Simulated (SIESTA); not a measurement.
**MgSi under changes of volume**

One of the cells (17.702 Å³/atom); the others are scaled copies at fixed shape and fractional positions:

```
Si Mg
1.0
     2.92766    0.00000    0.00000
     0.00000    2.92766    0.00000
     0.00000    0.00000    4.13060
Si Mg
1 1
Cartesian
  1.4638 1.4638 2.0653
  0.0000 0.0000 0.0000
```

The cell comes from a database or a generator and needn't be the stable form of this composition.

| Item | Value |
| --- | --- |
| Program | SIESTA 5.4.2 |
| Functional | PBE |
| Potentials or basis | PseudoDojo 0.4 standard (PBE files) |
| Basis | DZP (energy shift 0.003 Ry; two zetas on semicore shells) |
| Grid cutoff | 800 Ry |
| Energy shift | 0.003 Ry |
| k mesh | 9 × 9 × 7 |
| Occupations | fermi-dirac, width 0.05 eV |
| Spin | no spin polarisation |

```tsv
volume (Å³/atom)	energy over the lowest point (meV/atom)	pressure (GPa)
16.314	35.29	7.1
16.661	?	?
17.008	11.79	3.9
17.702	1.02	1.1
18.049	0.00	0.0
18.396	1.15	-1.0
```

What does the run at 16.661 Å³/atom give?

Energy over the lowest point 21.85 meV/atom; pressure 5.3 GPa.

Worked out: A Birch-Murnaghan fit of order 3 (a polynomial in V^(-2/3)) to the other rows has its minimum at 18.04 Å³/atom with B0 = V·E''(V) = 59 GPa and B' = 3.6 at fixed shape and positions, which overstates the stiffness. It gives 21.77 meV/atom at 16.661 Å³/atom, against the run's 21.85, and -dE/dV = 5.4 GPa, against 5.3.

Energies are extrapolated to zero smearing.

Caveats: the basis of atomic orbitals isn't converged, which shifts pressures, moduli and gaps.

Cost: 6 timed runs behind this (PBE single point; inputs of 2 atoms) needed 34 to 40 s of wall time each (median 37 s), on one thread of Intel Xeon 6975P-C (Granite Rapids). Launch command of the longest: `siesta MgSi.fdf > MgSi.out 2>&1`. The hosts were shared, so the times are rough.
